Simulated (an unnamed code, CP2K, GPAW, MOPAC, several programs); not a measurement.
What each method gives for Ba2H3I (P-3m1)

A 6-atom cell of Ba2H3I (P-3m1) from a materials database, relaxed with r2SCAN in the unnamed code, was computed with several methods. Space group P-3m1 (No. 164), trigonal; a = 4.510 Å, c = 8.100 Å in the conventional setting, 23.78 Å³ an atom. Ba has 7 H at 2.62–3.00 Å and 3 I at 3.65 Å; H has 4 Ba at 2.62–2.65 Å; H has 6 Ba at 3.00 Å; I has 6 Ba at 3.65 Å. (Simulation; spin polarisation is off.)

```xyz
6
Lattice="4.5100 0.0000 0.0000 -2.2550 3.9057 0.0000 0.0000 0.0000 8.0999" Properties=species:S:1:pos:R:3 pbc="T T T"
Ba    2.2550    1.3019    5.5405
Ba    0.0000    2.6038    2.5595
H     2.2550    1.3019    2.8873
H     0.0000    2.6038    5.2126
H     0.0000    0.0000    4.0500
I     0.0000    0.0000    0.0000
```

Gaps and times are for a single point on this cell; volume and bulk modulus come from each method's own relaxation or energy curve at fixed shape, which is too stiff where a cell has free coordinates or axes. Times are rough, from shared hosts (Arm Neoverse V2), and each method has its own mesh and cell size. A double dagger marks a value from a curve with shape and coordinates held. PM6 (MOPAC): levels, charges or heat of formation failed a check of plausibility, so no values are given. PM6 (MOPAC), PM7 (MOPAC) treat a cluster of cells at its zone centre, which samples few k points: where these miss a band edge, the gap comes out too large for that reason alone. Gaps from k meshes are read at a limited set of points (mesh, symmetry points, PBE's band edges), so each method's own least gap may be somewhat smaller. xTB and the PM methods were fitted mostly to molecules, and can miss a solid's gap by electronvolts. Minimal bases can be far off for gaps. PBE/DZVP lies far from plane-wave PBE here, an effect of basis or sampling. GLLB-SC's gap includes the derivative discontinuity. d marks a direct gap, i an indirect one (no mark: not told apart), a dash a value that wasn't computed or didn't pass its checks.

| method | kind | gap (eV) | own volume (Å³/atom) | bulk modulus (GPa) | atoms computed | processor time |
| --- | --- | --- | --- | --- | --- | --- |
| light PBE (260 eV, its own mesh) | light plane-wave | 2.31 i | – | – | 6 | 1.3 s |
| PM7 (MOPAC) | semi-empirical | 9.17 | – | – | 54 | – |
| PM6 (MOPAC) | semi-empirical | – | – | – | 54 | – |
| PBE | semilocal | 2.33 i | 23.91 | – | 6 | 6.2 s |
| r2SCAN | semilocal | 2.75 i | 23.78 | – | 6 | 14 s |
| PBE/SZV (CP2K) | small basis | 2.23 i | – | – | 6 | – |
| PBE/DZVP (CP2K) | small basis | 1.41 i | 23.25‡ | – | 6 | – |
| GLLB-SC (GPAW) | model potential | 4.77 | – | – | 6 | – |

Against r2SCAN (2.75 eV) the nearest gap at the points sampled is that of PBE (-0.42 eV) and the farthest that of PM7 (MOPAC) (+6.43 eV). r2SCAN is only a yardstick of convenience: semilocal gaps usually lie below measured ones, which GLLB-SC and hybrids aim to mend.

Volumes against r2SCAN's: PBE +0.5 %.

Runs without a result: GFN1-xTB (tblite) (single point), GFN2-xTB (tblite) (single point).

Spin-orbit coupling is left out, which matters wherever the heavy atoms make up the band edges.
